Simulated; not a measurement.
**BFGeH4O: one molecule under many settings**

Aim: run BFGeH4O under a spread of inputs, and see what each costs and gives.

Method: the settings change from run to run; program: unnamed code, Gaussian basis.

## (1) The molecule

The geometry comes from an earlier relaxation with PBE0-D4 in a triple-zeta def2 set; it is a stationary point, not always the lowest conformer.

8 atoms, charge 0, spin multiplicity 1.

Atoms are counted from 1 here; the program's logs count them from 0.

Bond lengths: B1–O2 1.348 Å, B1–H5 1.199 Å, B1–H6 1.206 Å, O2–Ge3 1.778 Å, Ge3–F4 1.730 Å, Ge3–H7 1.530 Å, Ge3–H8 1.527 Å. Angles: O2–B1–H5 117.8°, O2–B1–H6 120.5°, H5–B1–H6 121.7°, B1–O2–Ge3 124.8°, O2–Ge3–F4 105.1°, O2–Ge3–H7 110.2°, O2–Ge3–H8 107.2°, F4–Ge3–H7 107.4°, F4–Ge3–H8 107.4°, H7–Ge3–H8 118.7°.

## (2) r2SCAN0/def2-TZVP

Set apart from the defaults: charge -1, multiplicity 2, a point charge of -1.00 e beside it, high accuracy.

File in.yaml:

```yaml
crystal:
  periodic: [false, false, false]
  atoms:
    - {symbol: B, position_ang: [-0.657511, 1.393284, -0.276244]}
    - {symbol: O, position_ang: [-0.845314, 0.064427, -0.151731]}
    - {symbol: Ge, position_ang: [0.422372, -1.104589, 0.281173]}
    - {symbol: F, position_ang: [1.042345, -1.678679, -1.228085]}
    - {symbol: H, position_ang: [-1.592497, 2.061049, -0.617630]}
    - {symbol: H, position_ang: [0.418384, 1.884549, -0.039306]}
    - {symbol: H, position_ang: [1.569046, -0.396209, 1.006171]}
    - {symbol: H, position_ang: [-0.264526, -2.281032, 0.969951]}
basis:
  gaussian: {orbitals: def2-TZVP, point_charges: [{charge: -1.00, position_ang: [5.142, -0.112, -0.616]}]}
total_charge: -1
magnetization: {spin_polarized: true, initial_magnetization: 1}
hamiltonian: {xc: {name: r2SCAN0}}
accuracy: high
output: {forces: true}
```

Command:

```
$ dft run in.yaml --threads 2 --pin off --events-out ev --progress --plain --max-ram 4352MiB
```

The program printed, cut to the lines that bear on the results:

```text
Functional definition: r2SCAN0
  name "r2SCAN0"
  cite "Bursch, Neugebauer, Ehlert & Grimme, J. Chem. Phys. 156, 134105 (2022) doi:10.1063/5.0086040"
  cite "Furness, Kaplan, Ning, Perdew & Sun, J. Phys. Chem. Lett. 11, 8208 (2020) doi:10.1021/acs.jpclett.0c02405"
  cite "Furness, Kaplan, Ning, Perdew & Sun, J. Phys. Chem. Lett. 11, 9248 (2020) doi:10.1021/acs.jpclett.0c03077"
  parent r2scan
[...]
2881 factors; integrals over basis functions are off by at most 5.1e-9 eV
[...]
mean field -62020.72072207 eV, -2279.2194473815 hartree, gradient 6.6e-8 eV, S^2 0.755675; 4 other end points of the search recorded, 0 dependent functions left out
[...]
reference -62020.72072472 eV, -2279.2194474792 hartree; 30, 29 occupied and 135, 136 virtual orbitals, 2881 factors
Total energy: -62020.72072472 eV, -2279.2194474792 hartree
Atom 0 at    -0.657511     1.393284    -0.276244 Å, force     0.568826     3.240558     0.055149 eV/Å
Atom 1 at    -0.845314     0.064427    -0.151731 Å, force     0.307080    -4.799205     0.753034 eV/Å
Atom 2 at     0.422372    -1.104589     0.281173 Å, force    -0.899157     2.317132    -0.707095 eV/Å
Atom 3 at     1.042345    -1.678679    -1.228085 Å, force    -0.053080    -0.462629     0.023913 eV/Å
Atom 4 at    -1.592497     2.061049    -0.617630 Å, force    -0.357529     0.219319    -0.154941 eV/Å
Atom 5 at     0.418384     1.884549    -0.039306 Å, force     0.158245     0.130444    -0.072318 eV/Å
Atom 6 at     1.569046    -0.396209     1.006171 Å, force    -0.040316    -0.290429     0.048883 eV/Å
Atom 7 at    -0.264526    -2.281032     0.969951 Å, force    -0.003398    -0.295585     0.007107 eV/Å
Dipole moment:     1.068981    -1.912370     0.482986 e Å
```

Run time: 65 s. Hardware: 2 threads of Arm Neoverse V1, shared host; peak memory 1.2 GiB.

Largest force 4.868 eV/Å, ⟨S²⟩ 0.756.

## (3) HSE06/def2-TZVPP

Set apart from the defaults: multiplicity 3.

in.yaml: that of step 2 with these lines changed.

```diff
@@ -12,7 +12,5 @@
 basis:
-  gaussian: {orbitals: def2-TZVP, point_charges: [{charge: -1.00, position_ang: [5.142, -0.112, -0.616]}]}
-total_charge: -1
-magnetization: {spin_polarized: true, initial_magnetization: 1}
-hamiltonian: {xc: {name: r2SCAN0}}
-accuracy: high
+  gaussian: {orbitals: def2-TZVPP}
+magnetization: {spin_polarized: true, initial_magnetization: 2}
+hamiltonian: {xc: {name: HSE06}}
 output: {forces: true}
```

Same command.

The program printed, cut to the lines that bear on the results:

```text
Functional definition: HSE06
  name "HSE06"
  cite "Heyd, Scuseria & Ernzerhof, J. Chem. Phys. 118, 8207 (2003) doi:10.1063/1.1564060"
  cite "Krukau, Vydrov, Izmaylov & Scuseria, J. Chem. Phys. 125, 224106 (2006) doi:10.1063/1.2404663"
  cite "Heyd & Scuseria, J. Chem. Phys. 120, 7274 (2004) doi:10.1063/1.1668634"
  cite "Ernzerhof & Perdew, J. Chem. Phys. 109, 3313 (1998) doi:10.1063/1.476928"
  cite "Perdew, Burke & Ernzerhof, Phys. Rev. Lett. 77, 3865 (1996) doi:10.1103/PhysRevLett.77.3865"
  parent pbe
[...]
  # The whole range is PBE's own exchange, as in plane waves. The composition of these papers is wPBEh.
[...]
1113 factors; their error is unknown
95 factors; integrals over basis functions are off by at most 5.8e-7 eV
[...]
mean field -62009.63667512 eV, -2278.8121161693 hartree, gradient 5.5e-5 eV, S^2 2.005996; 0 other end points of the search recorded, 0 dependent functions left out
[...]
reference -62009.63672087 eV, -2278.8121178505 hartree; 30, 28 occupied and 167, 169 virtual orbitals, 1113 factors
Total energy: -62009.63672087 eV, -2278.8121178505 hartree
Atom 0 at    -0.657511     1.393284    -0.276244 Å, force    -0.629764    -0.666176    -0.107369 eV/Å
Atom 1 at    -0.845314     0.064427    -0.151731 Å, force     0.591907    -0.727572     0.378209 eV/Å
Atom 2 at     0.422372    -1.104589     0.281173 Å, force    -0.036816    -0.601622    -0.083952 eV/Å
Atom 3 at     1.042345    -1.678679    -1.228085 Å, force     0.013354     0.036773     0.085712 eV/Å
Atom 4 at    -1.592497     2.061049    -0.617630 Å, force    -0.254797     1.081469    -0.212133 eV/Å
Atom 5 at     0.418384     1.884549    -0.039306 Å, force     0.420156     0.814458    -0.004514 eV/Å
Atom 6 at     1.569046    -0.396209     1.006171 Å, force    -0.096213     0.034014    -0.033621 eV/Å
Atom 7 at    -0.264526    -2.281032     0.969951 Å, force    -0.007828     0.028655    -0.022332 eV/Å
Dipole moment:     0.138769    -0.211683     0.489253 e Å
```

Run time: 10 s. Hardware: 2 threads of Arm Neoverse V1, shared host; peak memory 0.6 GiB.

Largest force 1.131 eV/Å, dipole 2.65 D, ⟨S²⟩ 2.006.

## (4) rPW86-PBE/cc-pVTZ

This run has rVV10 dispersion.

in.yaml: that of step 3 with these lines changed.

```diff
@@ -12,5 +12,4 @@
 basis:
-  gaussian: {orbitals: def2-TZVPP}
-magnetization: {spin_polarized: true, initial_magnetization: 2}
-hamiltonian: {xc: {name: HSE06}}
+  gaussian: {orbitals: cc-pVTZ}
+hamiltonian: {xc: {name: rPW86-PBE}, dispersion: rvv10}
 output: {forces: true}
```

Launched as before.

The program printed, cut to the lines that bear on the results:

```text
Functional definition: rPW86-PBE+rVV10
  name "rPW86-PBE+rVV10"
  cite "Murray, Lee & Langreth, J. Chem. Theory Comput. 5, 2754 (2009) doi:10.1021/ct900365q"
  cite "Perdew, Burke & Ernzerhof, Phys. Rev. Lett. 77, 3865 (1996) doi:10.1103/PhysRevLett.77.3865"
  cite "Vydrov & Van Voorhis, J. Chem. Phys. 133, 244103 (2010) doi:10.1063/1.3521275"
  cite "Sabatini, Gorni & de Gironcoli, Phys. Rev. B 87, 041108(R) (2013) doi:10.1103/PhysRevB.87.041108"
  parent "pbe"
[...]
1122 factors; their error is unknown
[...]
mean field -62055.01909058 eV, -2280.4798891761 hartree, gradient 1.6e-5 eV, S^2 0.000000; 0 other end points of the search recorded, 0 dependent functions left out
[...]
reference -62055.01920387 eV, -2280.4798933396 hartree; 29, 29 occupied and 160, 160 virtual orbitals, 1122 factors
Total energy: -62055.01920387 eV, -2280.4798933396 hartree
Atom 0 at    -0.657511     1.393284    -0.276244 Å, force     0.084023     0.563942    -0.042488 eV/Å
Atom 1 at    -0.845314     0.064427    -0.151731 Å, force    -0.675145    -0.001020    -0.154868 eV/Å
Atom 2 at     0.422372    -1.104589     0.281173 Å, force     0.253522    -0.234423     0.786777 eV/Å
Atom 3 at     1.042345    -1.678679    -1.228085 Å, force     0.299207    -0.285873    -0.745448 eV/Å
Atom 4 at    -1.592497     2.061049    -0.617630 Å, force     0.003893    -0.013352     0.000612 eV/Å
Atom 5 at     0.418384     1.884549    -0.039306 Å, force    -0.012104     0.002263    -0.003817 eV/Å
Atom 6 at     1.569046    -0.396209     1.006171 Å, force     0.141022     0.093995     0.088347 eV/Å
Atom 7 at    -0.264526    -2.281032     0.969951 Å, force    -0.094418    -0.125533     0.070884 eV/Å
Dipole moment:     0.091460    -0.107401     0.432809 e Å
```

Run time: 10 s. Hardware: 2 threads of Arm Neoverse V1, shared host; peak memory 0.27 GiB.

Largest force 0.859 eV/Å, dipole 2.19 D.

## (5) HF/def2-SVPD

Set apart from the defaults: coordinates scaled by 0.96, a grid of angular degree 47.

File in.yaml:

```yaml
crystal:
  periodic: [false, false, false]
  atoms:
    - {symbol: B, position_ang: [-0.631210, 1.337553, -0.265194]}
    - {symbol: O, position_ang: [-0.811501, 0.061850, -0.145662]}
    - {symbol: Ge, position_ang: [0.405477, -1.060406, 0.269926]}
    - {symbol: F, position_ang: [1.000651, -1.611532, -1.178962]}
    - {symbol: H, position_ang: [-1.528797, 1.978607, -0.592924]}
    - {symbol: H, position_ang: [0.401648, 1.809167, -0.037734]}
    - {symbol: H, position_ang: [1.506285, -0.380361, 0.965924]}
    - {symbol: H, position_ang: [-0.253945, -2.189791, 0.931153]}
basis:
  gaussian: {orbitals: def2-SVPD, final_grid: {core_spheres: 20, valence_spheres: 16, degree: 47}}
hamiltonian: {xc: {name: HF}}
output: {forces: true}
```

The command is unchanged.

The program printed, cut to the lines that bear on the results:

```text
Functional definition: HF
  name "HF"
  cite "Fock, Z. Phys. 61, 126 (1930) doi:10.1007/BF01340294"
  parent pbe
[...]
1323 factors; integrals over basis functions are off by at most 9.8e-4 eV
[...]
mean field -61942.66723190 eV, -2276.3510345246 hartree, gradient 6.5e-6 eV, S^2 0.000000; 0 other end points of the search recorded, 0 dependent functions left out
[...]
reference -61942.66723190 eV, -2276.3510345246 hartree; 29, 29 occupied and 107, 107 virtual orbitals, 1323 factors
Total energy: -61942.66723190 eV, -2276.3510345246 hartree
Atom 0 at    -0.631210     1.337553    -0.265194 Å, force    -0.211206     1.547407    -0.272661 eV/Å
Atom 1 at    -0.811501     0.061850    -0.145662 Å, force    -1.408643    -1.356864    -0.116992 eV/Å
Atom 2 at     0.405477    -1.060406     0.269926 Å, force     0.079258    -0.506559     1.518866 eV/Å
Atom 3 at     1.000651    -1.611532    -1.178962 Å, force     0.946040    -0.832243    -2.215003 eV/Å
Atom 4 at    -1.528797     1.978607    -0.592924 Å, force    -1.033387     0.990654    -0.411923 eV/Å
Atom 5 at     0.401648     1.809167    -0.037734 Å, force     1.199942     0.647636     0.242174 eV/Å
Atom 6 at     1.506285    -0.380361     0.965924 Å, force     0.881928     0.483068     0.618805 eV/Å
Atom 7 at    -0.253945    -2.189791     0.931153 Å, force    -0.453931    -0.973099     0.636733 eV/Å
Dipole moment:     0.101239    -0.043162     0.476019 e Å
```

Run time: 2.4 s. Hardware: 2 threads of Arm Neoverse V1, shared host; peak memory 0.32 GiB.

Largest force 2.548 eV/Å, dipole 2.35 D.

(Continued in part 2 of 2.)
